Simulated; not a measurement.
# SiN3H7: a spread of methods and bases, part 2 of 2

Gaussian basis; the settings change from run to run. Earlier steps stand in the parts before.

**8. LC-wPBE/STO-3G**

Options: relativity set to none.

File in.yaml:

```yaml
crystal:
  periodic: [false, false, false]
  atoms:
    - {symbol: N, position_ang: [-1.224168, 0.988658, -0.077126]}
    - {symbol: Si, position_ang: [0.312440, 0.237708, -0.035608]}
    - {symbol: N, position_ang: [0.419739, -0.397827, 1.554460]}
    - {symbol: N, position_ang: [0.330375, -0.746539, -1.440829]}
    - {symbol: H, position_ang: [-1.591506, 1.335456, -0.947217]}
    - {symbol: H, position_ang: [-1.542082, 1.528256, 0.710298]}
    - {symbol: H, position_ang: [1.549005, 1.060004, -0.168226]}
    - {symbol: H, position_ang: [1.318297, -0.613193, 1.953351]}
    - {symbol: H, position_ang: [-0.303104, -0.990751, 1.929460]}
    - {symbol: H, position_ang: [1.205368, -1.053793, -1.831846]}
    - {symbol: H, position_ang: [-0.409065, -1.404981, -1.626216]}
basis:
  gaussian: {orbitals: STO-3G}
hamiltonian: {xc: {name: LC-wPBE}, pseudopotentials: {relativity: none}}
output: {forces: true}
```

Command:

```bash
dft run in.yaml --threads 4 --pin off --events-out ev --progress --plain --max-ram 10444MiB
```

What it wrote:

```text
Functional definition: LC-wPBE
  name "LC-wPBE"
  cite "Vydrov & Scuseria, J. Chem. Phys. 125, 234109 (2006) doi:10.1063/1.2409292"
  cite "Heyd & Scuseria, J. Chem. Phys. 120, 7274 (2004) doi:10.1063/1.1668634"
  cite "Ernzerhof & Perdew, J. Chem. Phys. 109, 3313 (1998) doi:10.1063/1.476928"
  cite "Perdew, Burke & Ernzerhof, Phys. Rev. Lett. 77, 3865 (1996) doi:10.1103/PhysRevLett.77.3865"
  parent pbe
  parameter omega = 0.4/bohr
  exchange = pbe_x_sr(omega) + exact_x_lr(omega)
  correlation = pbe_c
397 factors; integrals over basis functions are off by at most 3.7e-5 eV
174 factors; integrals over basis functions are off by at most 3.1e-6 eV
mean field evaluation 1: about -12303.9695 eV, gradient 2.6e1 eV
mean field evaluation 2: about -12305.6150 eV, gradient 1.1e1 eV
mean field evaluation 4: about -12305.9352 eV, gradient 1.5e-1 eV
mean field evaluation 8: about -12305.8659 eV, gradient 8.5e-4 eV
mean field -12305.86587956 eV, -452.2322298584 hartree, gradient 1.3e-5 eV, S^2 0.000000; 0 other end points of the search recorded, 0 dependent functions left out
the calculation of the forces begins
reference -12305.86587957 eV, -452.2322298586 hartree; 21, 21 occupied and 10, 10 virtual orbitals, 397 factors
Total energy: -12305.86587957 eV, -452.2322298586 hartree
Atom 0 at    -1.224168     0.988658    -0.077126 Å, force     0.715574    -0.904710     0.083815 eV/Å
Atom 1 at     0.312440     0.237708    -0.035608 Å, force     0.985866     0.819418    -0.123995 eV/Å
Atom 2 at     0.419739    -0.397827     1.554460 Å, force    -0.164919     0.721940    -1.043727 eV/Å
Atom 3 at     0.330375    -0.746539    -1.440829 Å, force    -0.108564     0.943329     0.857560 eV/Å
Atom 4 at    -1.591506     1.335456    -0.947217 Å, force    -0.463344     0.424579    -0.955589 eV/Å
Atom 5 at    -1.542082     1.528256     0.710298 Å, force    -0.409031     0.635459     0.858120 eV/Å
Atom 6 at     1.549005     1.060004    -0.168226 Å, force    -0.942110    -0.563303     0.093574 eV/Å
Atom 7 at     1.318297    -0.613193     1.953351 Å, force     0.983850    -0.280858     0.520844 eV/Å
Atom 8 at    -0.303104    -0.990751     1.929460 Å, force    -0.764845    -0.656967     0.456667 eV/Å
Atom 9 at     1.205368    -1.053793    -1.831846 Å, force     0.953412    -0.399441    -0.499282 eV/Å
Atom 10 at    -0.409065    -1.404981    -1.626216 Å, force    -0.785888    -0.739447    -0.247988 eV/Å
Dipole moment:     0.073298    -0.179310     0.018755 e Å
```

Run time: 0.6 s. Hardware: 4 threads of Arm Neoverse V1, shared host.

Largest force 1.288 eV/Å, dipole 0.93 D.

**9. SVWN5/cc-pVTZ**

Options: a grid of angular degree 23, the search for lower states set to full.

in.yaml, as its differences from that of step 8:

```diff
@@ -15,4 +15,4 @@
 basis:
-  gaussian: {orbitals: STO-3G}
-hamiltonian: {xc: {name: LC-wPBE}, pseudopotentials: {relativity: none}}
-output: {forces: true}
+  gaussian: {orbitals: cc-pVTZ, final_grid: {core_spheres: 8, valence_spheres: 7, degree: 23}}
+hamiltonian: {xc: {name: SVWN5}}
+scf: {lower_state_search: full}
```

Same command.

What it wrote:

```text
Functional definition: SVWN5
  name "SVWN5"
  cite "Dirac, Proc. Camb. Phil. Soc. 26, 376 (1930) doi:10.1017/S0305004100016108"
  cite "Slater, Phys. Rev. 81, 385 (1951) doi:10.1103/PhysRev.81.385"
  cite "Vosko, Wilk & Nusair, Can. J. Phys. 58, 1200 (1980) doi:10.1139/p80-159"
  exchange = slater_x
  correlation = vwn5_c
1220 factors; their error is unknown
mean field evaluation 1: about -12373.2559 eV, gradient 1.2e2 eV
mean field evaluation 2: about -12308.6631 eV, gradient 1.9e2 eV
mean field evaluation 4: about -12397.5520 eV, gradient 9.6e0 eV
mean field evaluation 8: about -12397.7733 eV, gradient 1.5e-1 eV
mean field evaluation 16: about -12397.7380 eV, gradient 4.2e-5 eV
mean field evaluation 32: about -12366.4607 eV, gradient 8.8e1 eV
mean field -12397.73801976 eV, -455.6084687376 hartree, gradient 5.5e-5 eV, S^2 0.000000; 0 other end points of the search recorded, 0 dependent functions left out
reference -12397.73807083 eV, -455.6084706143 hartree; 21, 21 occupied and 201, 201 virtual orbitals, 1220 factors
Total energy: -12397.73807083 eV, -455.6084706143 hartree
```

Wall time 0.95 s (4 threads of Arm Neoverse V1, shared host); peak memory 0.31 GiB.

**10. PBE0-DH/def2-SVP**

This run has a point charge of -1.00 e beside it, high accuracy.

in.yaml, as its differences from that of step 9:

```diff
@@ -15,4 +15,5 @@
 basis:
-  gaussian: {orbitals: cc-pVTZ, final_grid: {core_spheres: 8, valence_spheres: 7, degree: 23}}
-hamiltonian: {xc: {name: SVWN5}}
-scf: {lower_state_search: full}
+  gaussian: {orbitals: def2-SVP, point_charges: [{charge: -1.00, position_ang: [4.221, -0.626, -0.118]}]}
+hamiltonian: {xc: {name: PBE0-DH}}
+accuracy: high
+output: {forces: true}
```

The command is unchanged.

What it wrote:

```text
Functional definition: PBE0-DH
  name "PBE0-DH"
  cite "Brémond & Adamo, J. Chem. Phys. 135, 024106 (2011) doi:10.1063/1.3604569"
  cite "Perdew, Burke & Ernzerhof, Phys. Rev. Lett. 77, 3865 (1996) doi:10.1103/PhysRevLett.77.3865"
  parameter a = 1/2
  parameter c = 1/8
  exchange = (1 - a)*pbe_x + a*exact_x
  correlation = (1 - c)*pbe_c + c*(mp2_os + mp2_ss)
2249 factors; integrals over basis functions are off by at most 3.0e-9 eV
mean field evaluation 1: about -12437.2747 eV, gradient 6.6e1 eV
mean field evaluation 2: about -12437.6688 eV, gradient 6.6e1 eV
mean field evaluation 4: about -12446.1972 eV, gradient 1.8e0 eV
mean field evaluation 8: about -12446.2340 eV, gradient 2.1e-1 eV
mean field evaluation 16: about -12446.2342 eV, gradient 1.4e-5 eV
mean field -12446.23416108 eV, -457.3906690590 hartree, gradient 6.6e-8 eV, S^2 0.000000; 0 other end points of the search recorded, 0 dependent functions left out
8 core orbitals not correlated: weight in the atoms' cores, before any rotation towards them, 1.000 or more for the frozen orbitals, at most 0.000 for the correlated occupied ones
reference -12446.23416285 eV, -457.3906691241 hartree; 13, 13 occupied and 74, 74 virtual orbitals, 2249 factors
second order -20.35114482 eV of doubles, -0.00000000 eV of singles
the calculation of the forces begins
Total energy: -12448.77805595 eV, -457.4841554713 hartree
Atom 0 at    -1.224168     0.988658    -0.077126 Å, force    -0.734127     0.078348     0.019028 eV/Å
Atom 1 at     0.312440     0.237708    -0.035608 Å, force     1.526014     0.059825    -0.083622 eV/Å
Atom 2 at     0.419739    -0.397827     1.554460 Å, force    -0.436580     0.039584     0.397458 eV/Å
Atom 3 at     0.330375    -0.746539    -1.440829 Å, force    -0.468283    -0.044075    -0.348727 eV/Å
Atom 4 at    -1.591506     1.335456    -0.947217 Å, force     0.001609     0.056213    -0.090262 eV/Å
Atom 5 at    -1.542082     1.528256     0.710298 Å, force     0.005064     0.077095     0.073719 eV/Å
Atom 6 at     1.549005     1.060004    -0.168226 Å, force    -0.297086     0.062058     0.005995 eV/Å
Atom 7 at     1.318297    -0.613193     1.953351 Å, force     0.302731    -0.045212    -0.161133 eV/Å
Atom 8 at    -0.303104    -0.990751     1.929460 Å, force    -0.052094    -0.105967     0.011963 eV/Å
Atom 9 at     1.205368    -1.053793    -1.831846 Å, force     0.331070    -0.004545     0.151006 eV/Å
Atom 10 at    -0.409065    -1.404981    -1.626216 Å, force    -0.053859    -0.103202     0.016012 eV/Å
Dipole moment:     0.227789    -0.275222     0.020351 e Å
```

Run time: 9 s. Hardware: 4 threads of Arm Neoverse V1, shared host; peak memory 0.5 GiB.

Largest force 1.529 eV/Å, dipole 1.72 D.

**11. The runs in one table**

```
           level  charge  multiplicity               geometry  functions  energy (eV)    time
  wB97/6-31++G**       0             1                relaxed        122   -12463.301   3.2 s
wPBEh/def2-mTZVP      -1             2                relaxed        100   -12455.531   1.7 s
     HSE06/6-31G       0             1                relaxed         54   -12451.733   1.1 s
  BLYP/def2-TZVP       0             1                relaxed        172   -12464.910   1.1 s
     HSE06/6-31G       0             3                 shaken         54   -12443.701     5 s
   B2PLYP/6-31G*       0             1                relaxed         78   -12454.720   3.6 s
  LC-wPBE/STO-3G       0             1                relaxed         31   -12305.866   0.6 s
   SVWN5/cc-pVTZ       0             1                relaxed        222   -12397.738  0.95 s
PBE0-DH/def2-SVP       0             1  relaxed, point charge         95   -12448.778     9 s
```

**12. Results**

This closing draws on all 2 parts.

| quantity | value |
| --- | --- |
| runs | 9 |
| quickest | LC-wPBE/STO-3G, 0.6 s |
| slowest | PBE0-DH/def2-SVP, 9 s |
| spread of total energies, same state and geometry | 159.0 eV |
| dipole, same state and geometry | 0.93 to 1.28 D |

**Reading.** Run time spans a factor of 15, from LC-wPBE/STO-3G to PBE0-DH/def2-SVP. The jobs differ in tasks and options as well as level. Total energies at one charge and spin differ by 159 eV between levels, so only differences within one level mean anything. At the PBE0-D4/def2-TZVP geometry and in the same state, runs without warnings or point charges leave forces up to 1.39 eV/Å (HSE06/6-31G). At that geometry and state the dipole changes by 37 % between the lowest and highest value.
